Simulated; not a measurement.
Program: an electronic-structure code.

input.yaml

```yaml
accuracy: low
crystal:
  lattice:
    - [4.6837, -3.4226, 0.0]
    - [4.6837, 3.4226, 0.0]
    - [-0.850027, 0.0, 5.057869]
  atoms:
    - { symbol: Cu, position: [-0.03786834, 0.24785944, 0.0096378] }
    - { symbol: Cu, position: [0.24740276, -0.02564988, 0.53421316] }
    - { symbol: O, position: [0.21791101, 0.19124448, 0.29047375] }
    - { symbol: O, position: [0.14871962, 0.35868369, 0.81604241] }
    - { symbol: Cu, position: [0.0112925, 0.72976658, -0.00161385] }
    - { symbol: Cu, position: [0.23126887, 0.47436349, 0.52119319] }
    - { symbol: O, position: [0.30914687, 0.63030995, 0.24268976] }
    - { symbol: O, position: [0.23446252, 0.75314724, 0.75754081] }
    - { symbol: Cu, position: [0.43561257, 0.31555137, 0.03057818] }
    - { symbol: Cu, position: [0.76221402, 0.0168998, 0.4863951] }
    - { symbol: O, position: [0.7359293, 0.23832601, 0.23303132] }
    - { symbol: O, position: [0.72441186, 0.30337449, 0.72221683] }
    - { symbol: Cu, position: [0.46762979, 0.79346343, 0.04227449] }
    - { symbol: Cu, position: [0.76892663, 0.50216668, 0.47822185] }
    - { symbol: O, position: [0.77645085, 0.73988651, 0.23525293] }
    - { symbol: O, position: [0.79645759, 0.76535344, 0.69937617] }
    - { symbol: O, position: [0.4939783, 0.02267619, 0.84417309] }
magnetization:
  spin_polarized: true
basis:
  ecutwfc: 420.0
kpoints:
  mp_grid: { grid: [2, 2, 2] }
hamiltonian:
  xc: pbesol
  pseudopotentials: { kind: paw, paw: { folder: soft_1 } }
scf:
  occupations: { method: fermi_dirac, width: 0.02 }
  lower_state_search: "off"
  max_iter: 5
md:
  timestep: 1
  n_steps: 25
  ensemble: nvt_langevin
  temperature: 840.0
  initial_velocities: maxwell_boltzmann
  seed: 663175
  friction: 0.005
```

Run as:

```bash
$ dft run input.yaml --threads 2 --pin off --max-ram 5120MiB --backend cpu --events-out ev --progress --plain --runs-dir out
```

Problem. What does the program answer?

Solution. The calculation stopped without meeting its thresholds.

```
[...]
Error: did not converge after 5 iterations: onsite_residual = 3.76e-1 (threshold 1.00e-7), under the density mixer `msr1`, which `scf.mixing.algorithm: auto` chose by the deck's other keys (type `scf.mixing.algorithm: msr1` to keep it); raise `scf.max_iter`, which need not help a stalled SCF, or adjust the mixing (`scf.mixing`) or, under a smearing, its width (`scf.occupations.width`, in either direction: another width is another result); this run sums exchange and correlation on more points …
```

The PBEsol dynamics run behind this (17 atoms in its input) lasted 3.6 s of wall time on 2 threads of Arm Neoverse V2, with a peak memory of 0.57 GiB. The host was shared with other jobs. The program was a development build.
